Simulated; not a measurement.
**TiPt3 (111): surface energy and levels**

This session takes TiPt3 and sets out to compute energy, relaxation and work function or band edges of the (111) face.

Method: DFT PBEsol, scalar-relativistic, plane waves, PAW.

1 further run of the same task is left out (set aside as unsound or not needed).

### Step 1. The system as given

It takes space group Pm-3m (No. 221, cubic). The conventional cell has a = 3.899 Å, b = 3.899 Å, c = 3.899 Å, α = 90.00°, β = 90.00°, γ = 90.00°. Ti (site symmetry m-3m) has 12 Pt at 2.76 Å as nearest neighbours. Pt (site symmetry 4/mmm) has 4 Ti at 2.76 Å and 8 Pt at 2.76 Å as nearest neighbours.

As a file:

```cif
data_structure
_symmetry_space_group_name_H-M 'P 1'
_symmetry_Int_Tables_number 1
_cell_length_a 3.8994
_cell_length_b 3.8994
_cell_length_c 3.8994
_cell_angle_alpha 90.000
_cell_angle_beta 90.000
_cell_angle_gamma 90.000
_cell_volume 59.29
loop_
_atom_site_label
_atom_site_type_symbol
_atom_site_fract_x
_atom_site_fract_y
_atom_site_fract_z
_atom_site_occupancy
Ti1 Ti 0.00000 0.00000 0.00000 1
Pt1 Pt 0.00000 0.50000 0.50000 1
Pt2 Pt 0.50000 0.00000 0.50000 1
Pt3 Pt 0.50000 0.50000 0.00000 1
```

This cell was relaxed beforehand with the same method: volume 14.82 Å³/atom, gap on the mesh none (metal).

### Step 2. Bulk reference on the slab's mesh

Input file input.yaml:

```yaml
crystal:
  lattice:
    - [5.5145189211, 0.0, 0.0]
    - [-2.7572594606, 4.7757134754, 0.0]
    - [2.7572594606, 1.5919044918, 2.2512929223]
  atoms:
    - { symbol: Ti, position: [0.0, 0.0, 0.0] }
    - { symbol: Pt, position: [0.5, 0.5, 0.0] }
    - { symbol: Pt, position: [0.5, 0.0, 0.0] }
    - { symbol: Pt, position: [0.0, 0.5, 0.0] }
basis:
  ecutwfc: 420
kpoints:
  mp_grid: { grid: [9, 9, 15] }
hamiltonian:
  xc: pbesol
scf:
  occupations: { method: gaussian, width: 0.1 }
output:
  forces: true
  stress: true
  eigenvalues: true
```

On the command line:

```console
$ dft run input.yaml --threads 4 --pin off --max-ram 10240MiB --backend cpu --events-out ev --progress --plain --runs-dir out
```

Output (excerpt; [...] marks lines left out):

```text
Warning: crystal.symmetry: narrowed to the stabiliser of the k-point mesh — unitary ops 48 → 4; excluded 44 operations that carry a point of the 9×9×15 mesh (shift [0, 0, 0]) off the mesh (the run samples exactly the mesh kpoints.mp_grid names, as under crystal.symmetry.detect: false, and [...]
Warning: RAYON_NUM_THREADS=4 ignored (pool sized by the plan → 4); use --threads N
[...]
Pseudopotentials: kind: paw
Pseudopotential: Ti, paw, valence charge 12, recommended cutoff 420 eV (normal), Ti.paw
Pseudopotential: Pt, paw, valence charge 18, recommended cutoff 420 eV (normal), Pt.paw
Functional definition: PBEsol
[...]
Crystal: 4 atoms, lattice volume = 59.290 Å³
Basis set: ecut = 420 eV, 1189 PW (Γ), FFT grids on a1+a2−a3, −a1+a3, a3, exchange–correlation on 54×54×54 points (8 copies of the dense FFT grid, shifted against one another)
Bands: 40, of which v1, the nominal top of the filled ones, is band 33 counted from 1 (32 counted from 0)
Symmetry: 4 space group operations
k-points: 340 of 1215
[...]
SCF iter   1: F=—  HF=-39628.920668 eV  |F-HF|=—  |Δ(HF+E_count)|=         —  Δρ=1.72e-2  dr2=2.51e-1  ethr=1.77e-3  ⟨swp⟩=5.1  Hψ=43766  notcnv=0
[...]
SCF iter   6: F=-39628.893897 eV  HF=-39628.893897 eV  |F-HF|=3.67e-8  |Δ(HF+E_count)|=   2.85e-8  Δρ=9.49e-6  dr2=7.18e-8  ethr=1.52e-10  ⟨swp⟩=8.1  Hψ=50184  notcnv=0
[...]
SCF converged after 6 iterations
Free energy (F): -39628.893897 eV
[...]
E sigma→0 (E₀):  -39628.891169 eV
Entropy (-TS):   -0.005457 eV (-1.364 meV/atom)
Fermi energy:    22.380811 eV
[...]
--- Forces (eV/Å), atoms counted from 1 ---
  atom   1  Ti     0.00000000     0.00000000     0.00000000
  atom   2  Pt     0.00000000     0.00000000     0.00000000
  atom   3  Pt    -0.00000000     0.00000000     0.00000000
  atom   4  Pt     0.00000000     0.00000000    -0.00000000
[...]
--- Stress (GPa, compression-positive) ---
        0.019253      -0.021251      -0.031800
       -0.021251       0.043792      -0.018360
       -0.031800      -0.018360       0.015905
  P = ⅓ Tr σ = 0.0263 GPa (0.263 kbar)
--- Band table (eV; the first three rows and the last of 340) ---
[...]
```

It took 16 s on 4 threads of AMD EPYC (Zen 3), shared host; peak memory 0.82 GiB.

Bulk reference and slab share their plane, in-plane mesh and smearing. Its energy with the smearing taken to zero: -9907.2228 eV/atom.

### Step 3. The (111) slab

Miller indices refer to the conventional cell of the relaxed bulk, Pm-3m (No. 221): a = 3.899 Å, b = 3.899 Å, c = 3.899 Å, α = 90.00°, β = 90.00°, γ = 90.00°.

The slab is a (111) slab, 11.3 Å thick as cut, with 15 Å of vacuum; its outer planes are TiPt3 (top) and TiPt3 (bottom).

The slab as cut. Its planes from the bottom up:

```csv
plane,atoms per cell,height over the lowest (Å)
1,TiPt3,0.00
2,TiPt3,2.25
3,TiPt3,4.50
4,TiPt3,6.75
5,TiPt3,9.01
6,TiPt3,11.26
```

### Step 4. Single point on the unrelaxed (111) slab

A dipole layer in the vacuum cancels the field that periodic copies would set up if the slab's two faces differ.

Input file input.yaml:

```yaml
crystal:
  lattice:
    - [5.5145189211, 0.0, 0.0]
    - [-2.7572594606, 4.7757134754, 0.0]
    - [0.0, 0.0, 26.2564646114]
  atoms:
    - { symbol: Ti, position: [0.6666666667, 0.3333333333, 0.2856439399] }
    - { symbol: Pt, position: [0.1666666667, 0.8333333333, 0.2856439399] }
    - { symbol: Pt, position: [0.1666666667, 0.3333333333, 0.2856439399] }
    - { symbol: Pt, position: [0.6666666667, 0.8333333333, 0.2856439399] }
    - { symbol: Ti, position: [0.3333333333, 0.6666666667, 0.371386364] }
    - { symbol: Pt, position: [0.8333333333, 0.1666666667, 0.371386364] }
    - { symbol: Pt, position: [0.8333333333, 0.6666666667, 0.371386364] }
    - { symbol: Pt, position: [0.3333333333, 0.1666666667, 0.371386364] }
    - { symbol: Ti, position: [0.0, 0.0, 0.457128788] }
    - { symbol: Pt, position: [0.5, 0.5, 0.457128788] }
    - { symbol: Pt, position: [0.5, 0.0, 0.457128788] }
    - { symbol: Pt, position: [0.0, 0.5, 0.457128788] }
    - { symbol: Ti, position: [0.6666666667, 0.3333333333, 0.542871212] }
    - { symbol: Pt, position: [0.1666666667, 0.8333333333, 0.542871212] }
    - { symbol: Pt, position: [0.1666666667, 0.3333333333, 0.542871212] }
    - { symbol: Pt, position: [0.6666666667, 0.8333333333, 0.542871212] }
    - { symbol: Ti, position: [0.3333333333, 0.6666666667, 0.628613636] }
    - { symbol: Pt, position: [0.8333333333, 0.1666666667, 0.628613636] }
    - { symbol: Pt, position: [0.8333333333, 0.6666666667, 0.628613636] }
    - { symbol: Pt, position: [0.3333333333, 0.1666666667, 0.628613636] }
    - { symbol: Ti, position: [0.0, 0.0, 0.7143560601] }
    - { symbol: Pt, position: [0.5, 0.5, 0.7143560601] }
    - { symbol: Pt, position: [0.5, 0.0, 0.7143560601] }
    - { symbol: Pt, position: [0.0, 0.5, 0.7143560601] }
basis:
  ecutwfc: 420
kpoints:
  mp_grid: { grid: [9, 9, 1] }
hamiltonian:
  xc: pbesol
scf:
  occupations: { method: gaussian, width: 0.1 }
output:
  forces: true
  stress: true
  eigenvalues: true
efield:
  axis: 3
  dipole_correction: true
```

On the command line:

```console
$ dft run input.yaml --threads 4 --pin off --max-ram 10240MiB --backend cpu --events-out ev --progress --plain --runs-dir out
```

Output:

```text
Warning: RAYON_NUM_THREADS=4 ignored (pool sized by the plan → 4); use --threads N
Engine: dft, x86_64-unknown-linux-gnu
[... 4 set-up lines as earlier in the session ...]
  exchange = pbesol_x
  correlation = pbesol_c
Crystal: 24 atoms, lattice volume = 691.484 Å³
Basis set: ecut = 420 eV, 13521 PW (Γ), exchange–correlation on 80×80×360 points (8 copies of the dense FFT grid, shifted against one another)
Bands: 238, of which v1, the nominal top of the filled ones, is band 198 counted from 1 (197 counted from 0)
Symmetry: 6 space group operations
k-points: 12 of 81 (time reversal used)
Non-local potential: Ti, projectors of the file, l = 0: 3, l = 1: 2, l = 2: 3, l = 3: 1
Non-local potential: Pt, projectors of the file, l = 0: 3, l = 1: 2, l = 2: 2, l = 3: 1
PAW form: soft (Blöchl's): semilocal exchange-correlation on the pseudo side does not see the compensation charge
PAW frozen core: Ti, regenerated for the run's functional, and the local potential with it (the file was generated under x = pbe(κ = 0.804, μ = 0.2195149727645171), c = pbe(β = 0.06672455060314922))
PAW frozen core: Pt, regenerated for the run's functional, and the local potential with it (the file was generated under x = pbe(κ = 0.804, μ = 0.2195149727645171), c = pbe(β = 0.06672455060314922))
PAW one-centre angular grid: Ti, 590 points (default); XC on 64 Gauss nodes
PAW one-centre angular grid: Pt, 590 points (default); XC on 64 Gauss nodes
Initial density: superposition of atomic densities (neutral atoms: chi_scale 0, normalization atom), corrected by the library's trained network
Initial wavefunctions: pseudopotential atomic-orbital guess
Functional: x = pbesol(κ = 0.804, μ = 0.12345679012345678), c = pbesol(β = 0.046)
SCF iter   1: F=—  HF=-237766.602951 eV  |F-HF|=—  |Δ(HF+E_count)|=         —  Δρ=1.08e-2  dr2=6.14e0  ethr=1.77e-3  p=0.000 e·Å  D=1.90e-13 V/Å  ΔV_dip=-0.00 eV  dr2_dipole=1.29e-6  V_vac-E_F(+/−)=4.79/4.79 eV  ⟨swp⟩=7.2  Hψ=11028  notcnv=0  defer=15
efield: sawtooth ramp at fractional position 0.9500 (placed from the atoms, in the widest stretch of the axis that holds none; the zero of the levels goes with the place), width 0.1000; the density the first Hamiltonian is built on has a dipole p = 0.000 e·Å; the dipole correction subtracts the counter field D = 1.90e-13 V/Å, which shifts the + side's vacuum level by -0.00 eV against the − side's; the planar-averaged density in the ramp window peaks in size at 7.3e-5 e/Å³
preconditioner: auto → LDOS  [metal: Δε(μ)=0.049 eV  Ē_g=5.510 eV  σ=0.100 eV  W_gap=0.27  n_scr=176 (ndim 8)  ℏωp=20.2 eV  f_vac=0.443  D(μ)=9.42/eV (n_scr^D=54)  β→1.0]
SCF iter   2: F=—  HF=-237768.472284 eV  |F-HF|=—  |Δ(HF+E_count)|=    1.87e0  Δρ=5.58e-2  dr2=7.32e1  ethr=1.55e-3  p=0.000 e·Å  D=9.32e-5 V/Å  ΔV_dip=-0.00 eV  dr2_dipole=1.30e-4  V_vac-E_F(+/−)=5.61/5.61 eV  ⟨swp⟩=2.9  Hψ=4916  notcnv=0  defer=346  recentre
SCF iter   3: F=—  HF=-237766.482693 eV  |F-HF|=—  |Δ(HF+E_count)|=    1.99e0  Δρ=6.98e-3  dr2=2.90e0  ethr=1.55e-3  p=0.000 e·Å  D=7.40e-6 V/Å  ΔV_dip=-0.00 eV  dr2_dipole=1.65e-7  V_vac-E_F(+/−)=4.94/4.94 eV  ⟨swp⟩=3.0  Hψ=7196  notcnv=0  defer=87
SCF iter   4: F=—  HF=-237766.393733 eV  |F-HF|=—  |Δ(HF+E_count)|=   8.90e-2  Δρ=3.19e-3  dr2=2.21e-1  ethr=7.34e-4  p=-0.000 e·Å  D=-7.50e-5 V/Å  ΔV_dip=0.00 eV  dr2_dipole=3.45e-6  V_vac-E_F(+/−)=5.25/5.25 eV  ⟨swp⟩=2.8  Hψ=2915  notcnv=0  defer=211
SCF iter   5: F=—  HF=-237766.371818 eV  |F-HF|=—  |Δ(HF+E_count)|=   2.19e-2  Δρ=1.31e-3  dr2=3.51e-2  ethr=5.59e-5  p=-0.000 e·Å  D=-2.78e-6 V/Å  ΔV_dip=0.00 eV  dr2_dipole=5.99e-8  V_vac-E_F(+/−)=5.26/5.26 eV  ⟨swp⟩=2.1  Hψ=4124  notcnv=0  defer=239
SCF iter   6: F=—  HF=-237766.371075 eV  |F-HF|=—  |Δ(HF+E_count)|=   7.43e-4  Δρ=5.55e-4  dr2=7.68e-3  ethr=8.87e-6  p=-0.000 e·Å  D=-3.95e-6 V/Å  ΔV_dip=0.00 eV  dr2_dipole=2.83e-7  V_vac-E_F(+/−)=5.27/5.27 eV  ⟨swp⟩=1.9  Hψ=3482  notcnv=0  defer=243
SCF iter   7: F=—  HF=-237766.371068 eV  |F-HF|=—  |Δ(HF+E_count)|=   6.84e-6  Δρ=1.34e-4  dr2=4.85e-4  ethr=1.94e-6  p=-0.000 e·Å  D=-6.89e-6 V/Å  ΔV_dip=0.00 eV  dr2_dipole=3.85e-8  V_vac-E_F(+/−)=5.28/5.28 eV  ⟨swp⟩=2.0  Hψ=3690  notcnv=0  defer=249
SCF iter   8: F=—  HF=-237766.371065 eV  |F-HF|=—  |Δ(HF+E_count)|=   2.68e-6  Δρ=5.86e-5  dr2=3.50e-5  ethr=1.22e-7  p=-0.000 e·Å  D=-1.62e-6 V/Å  ΔV_dip=0.00 eV  dr2_dipole=2.59e-8  V_vac-E_F(+/−)=5.28/5.28 eV  ⟨swp⟩=2.1  Hψ=3794  notcnv=0  defer=249
SCF iter   9: F=—  HF=-237766.371987 eV  |F-HF|=—  |Δ(HF+E_count)|=   9.21e-4  Δρ=4.34e-5  dr2=2.73e-5  ethr=8.84e-9  p=0.000 e·Å  D=3.50e-7 V/Å  ΔV_dip=-0.00 eV  dr2_dipole=4.46e-8  V_vac-E_F(+/−)=5.28/5.28 eV  ⟨swp⟩=2.2  Hψ=4892  notcnv=0  defer=282
SCF iter  10: F=—  HF=-237766.371987 eV  |F-HF|=—  |Δ(HF+E_count)|=   3.10e-8  Δρ=1.50e-5  dr2=3.55e-6  ethr=6.90e-9  p=-0.000 e·Å  D=-5.39e-7 V/Å  ΔV_dip=0.00 eV  dr2_dipole=2.29e-9  V_vac-E_F(+/−)=5.28/5.28 eV  ⟨swp⟩=2.1  Hψ=3682  notcnv=0  defer=282
SCF iter  11: F=—  HF=-237766.371987 eV  |F-HF|=—  |Δ(HF+E_count)|=   7.14e-8  Δρ=5.07e-6  dr2=2.98e-7  ethr=8.96e-10  p=-0.000 e·Å  D=-3.64e-7 V/Å  ΔV_dip=0.00 eV  dr2_dipole=4.74e-12  V_vac-E_F(+/−)=5.28/5.28 eV  ⟨swp⟩=2.2  Hψ=3761  notcnv=0  defer=282
SCF iter  12: F=-237766.371987 eV  HF=-237766.371987 eV  |F-HF|=5.60e-8  |Δ(HF+E_count)|=   9.54e-8  Δρ=1.73e-6  dr2=2.11e-8  ethr=2.53e-11  p=-0.000 e·Å  D=-1.93e-7 V/Å  ΔV_dip=0.00 eV  dr2_dipole=6.92e-12  V_vac-E_F(+/−)=5.28/5.28 eV  ⟨swp⟩=12.5  Hψ=11974  notcnv=0
SCF 1 converged in 12 iterations: F = -237766.371987 eV  dr2 = 2.11e-8
SCF converged after 12 iterations
Free energy (F): -237766.371987 eV
Harris-Foulkes:  -237766.371987 eV  (|F-HF|=5.60e-8)
Internal energy: -237766.326503 eV  (E = F + TS)
E sigma→0 (E₀):  -237766.349245 eV
Entropy (-TS):   -0.045483 eV (-1.895 meV/atom)
Fermi energy:    8.807405 eV
Dipole field:    D = -0.000002 V/Å  (p = -0.000008 e·Å, saw-weighted, corrected)
Work function:   Φ+ = 5.2782 eV   Φ− = 5.2781 eV
Levels:          The Fermi level and band energies are counted from a zero that moves with the ramp; work functions are not
--- Per-component energies (eV) ---
  E_band       = -8438.184719
  E_kinetic    = 13114.723874
  E_local      = -598455.295387  (includes V_loc(G=0)·N_el)
  E_nonlocal   = 3685.130263
  E_hartree    = 292827.907561
  E_xc         = -5274.728085
  E_vxc        = -6183.170061  (∫ρ·V_xc dr)
  E_paw        = -173821.551342  (= ΣΔE_a)
  E_vpaw       = -6255.374156  (= ΣTr[D̂ρ^β])
  E_aug_tail   = 0.003942  (compensation charges beyond the density's cutoff)
  E_efield     = 0.000000  (sawtooth field / dipole correction)
  E_vefield    = 0.000000  (∫n·V_field dr)
  E_ewald      = 230151.480703
  E_core_change = 6.001967  (= ΣΔE_core)
  E_smearing   = -0.045483  (= −TS)
  E_closure    = -0.000000  (closes the sum)
  Σ components = -237766.371987   (vs F -237766.371987, Δ=0.00e0)
--- Forces (eV/Å), atoms counted from 1 ---
  atom   1  Ti    -0.00000000     0.00000000     0.50406954
  atom   2  Pt     0.77259116    -0.44605571     0.22771791
  atom   3  Pt    -0.00000000     0.89211142     0.22771791
  atom   4  Pt    -0.77259116    -0.44605571     0.22771791
  atom   5  Ti     0.00000000     0.00000000    -1.43913745
  atom   6  Pt     0.02857595    -0.01649833     0.03107691
  atom   7  Pt    -0.00000000     0.03299666     0.03107691
  atom   8  Pt    -0.02857595    -0.01649833     0.03107691
  atom   9  Ti     0.00000000    -0.00000000    -0.03627793
  atom  10  Pt     0.09370514    -0.05410069     0.12596882
  atom  11  Pt    -0.00000000     0.10820138     0.12596882
  atom  12  Pt    -0.09370514    -0.05410069     0.12596882
  atom  13  Ti    -0.00000000     0.00000000     0.03627878
  atom  14  Pt    -0.09370800     0.05410234    -0.12597294
  atom  15  Pt     0.00000000    -0.10820468    -0.12597294
  atom  16  Pt     0.09370800     0.05410234    -0.12597294
  atom  17  Ti    -0.00000000    -0.00000000     1.43913540
  atom  18  Pt    -0.02857226     0.01649620    -0.03107013
  atom  19  Pt     0.00000000    -0.03299240    -0.03107013
  atom  20  Pt     0.02857226     0.01649620    -0.03107013
  atom  21  Ti     0.00000000    -0.00000000    -0.50407425
  atom  22  Pt    -0.77259020     0.44605516    -0.22771786
  atom  23  Pt     0.00000000    -0.89211032    -0.22771786
  atom  24  Pt     0.77259020     0.44605516    -0.22771786
  max |Σ_I F_I| component: 2.22e-6 eV/Å
--- Stress (GPa, compression-positive) ---
       -3.612611       0.000000       0.000000
       -0.000000      -3.612611       0.000000
        0.000000       0.000000      -1.168133
  P = ⅓ Tr σ = -2.7978 GPa (-27.978 kbar)
--- Band table (eV; the first three rows and the last of 12) ---
  k-point 0: bands = ["-90.1135", "-90.1014", "-90.0921", "-90.0921", "-90.0861", "-90.0861", "-90.0069", "-90.0068", "-89.9889", "-89.9889", "-89.9889", "-89.9889", "-89.4422", "-89.4422", "-89.4242", "-89.4242", "-89.4242", "-89.4242", "-48.9109", "-48.9098", "-48.8372", "-48.8372", "-48.7600", "-48.7600", "-44.5159", "-44.4721", "-44.4254", "-44.4194", "-44.4194", "-44.4141", "-44.4132", "-44.4132", "-44.3956", "-44.3272", "-44.3272", "-44.3034", "-44.3034", "-44.2975", "-44.2424", "-44.2407", "-44.2407", "-44.2266", "-44.2266", "-44.1873", "-44.1699", "-44.1522", "-44.1522", "-44.1351", "-44.1351", "-44.1242", "-44.1242", "-44.1176", "-44.1176", "-44.1160", "-44.0910", "-44.0873", "-44.0474", "-44.0474", "-44.0472", "-44.0472", "-43.8247", "-43.8246", "-43.7681", "-43.7681", "-43.7680", "-43.7680", "-43.6148", "-43.6148", "-43.4920", "-43.4920", "-43.4918", "-43.4918", "-43.4918", "-43.4918", "-43.4614", "-43.4614", "-43.4613", "-43.4613", "-25.2527", "-25.2516", "-25.2516", "-25.2472", "-25.2459", "-25.2459", "-25.2280", "-25.2279", "-25.2043", "-25.2043", "-25.2040", "-25.2040", "-25.1086", "-25.1082", "-25.0072", "-25.0072", "-25.0072", "-25.0072", "-0.9831", "-0.2246", "0.7001", "1.3596", "1.7532", "1.7534", "1.7534", "1.7993", "1.8297", "2.1082", "2.1082", "2.1424", "2.2738", "2.3682", "2.3726", "2.3726", "2.4273", "2.4273", "2.4853", "2.4853", "2.5443", "2.7517", "3.0035", "3.0150", "3.0150", "3.1028", "3.1028", "3.2012", "3.2012", "3.2334", "3.5445", "3.9119", "3.9119", "4.2709", "4.4085", "4.4085", "4.6336", "4.6336", "4.7283", "4.7752", "4.7752", "4.8216", "4.9170", "5.0378", "5.3172", "5.3663", "5.3831", "5.3831", "5.4638", "5.4733", "5.4733", "5.5105", "5.5105", "5.5798", "5.7157", "5.7157", "5.7236", "5.7236", "5.8476", "5.8476", "5.9915", "5.9915", "6.2074", "6.2074", "6.2166", "6.2824", "6.2824", "6.4009", "6.4009", "6.4793", "6.8685", "6.8685", "6.8874", "6.8874", "7.1827", "7.1874", "7.1874", "7.4409", "7.4409", "7.5835", "7.5835", "7.6196", "7.6254", "7.6254", "7.7560", "8.0718", "8.1050", "8.2416", "8.2416", "8.3931", "8.4639", "8.5794", "8.6662", "8.6662", "8.6817", "8.8038", "8.8541", "8.9320", "8.9458", "9.1720", "9.1720", "9.3203", "9.3295", "9.3738", "9.3738", "9.5175", "9.5401", "9.5401", "9.6731", "9.9810", "9.9810", "10.0243", "10.0243", "10.1378", "10.1378", "10.2077", "10.2077", "10.2160", "10.2160", "10.3322", "10.3322", "10.3347", "10.3347", "10.6061", "10.6061", "10.6712", "10.7068", "10.7068", "10.9813", "10.9813", "11.0350", "11.0350", "11.1042", "11.4295", "11.4295", "11.6059", "11.8285", "11.8285", "12.0433", "12.0433", "12.1699", "12.1699"]
[... 3 lines left out ...]
```

Run time: 2.5 min. Hardware: 4 threads of AMD EPYC (Zen 3), shared host; peak memory 3.8 GiB.

From the log: work function 5.28 eV.

Plane-averaged electrostatic potential energy of an electron across the slab, counted from the Fermi level:

(z (Å), V (eV)): (1.75, 5.28), (2.33, 5.28), (2.63, 5.28), (3.21, 5.28), (3.50, 5.28), (4.08, 5.27), (4.67, 5.24), (4.96, 5.20), (5.54, 4.91), (5.83, 4.47), (6.42, 1.39), (7.00, -13.25), (7.29, -20.42), (7.88, -16.91), (8.17, -8.13), (8.75, -1.30), (9.04, -7.29), (9.63, -22.00), (10.21, -15.07), (10.50, -6.13), (11.09, -2.53), (11.38, -9.98), (11.96, -22.57), (12.54, -12.62), (12.84, -4.12), (13.42, -4.12), (13.71, -12.62), (14.30, -22.57), (14.88, -9.98), (15.17, -2.53), (15.75, -6.13), (16.05, -15.07), (16.63, -22.00), (17.21, -7.29), (17.50, -1.30), (18.09, -8.13), (18.38, -16.91), (18.96, -20.42), (19.25, -13.25), (19.84, 1.39), (20.42, 4.47), (20.71, 4.91), (21.30, 5.20), (21.59, 5.24), (22.17, 5.27), (22.76, 5.28), (23.05, 5.28), (23.63, 5.28), (23.92, 5.28), (24.51, 5.28)

(Part 1 of 2 ends here.)
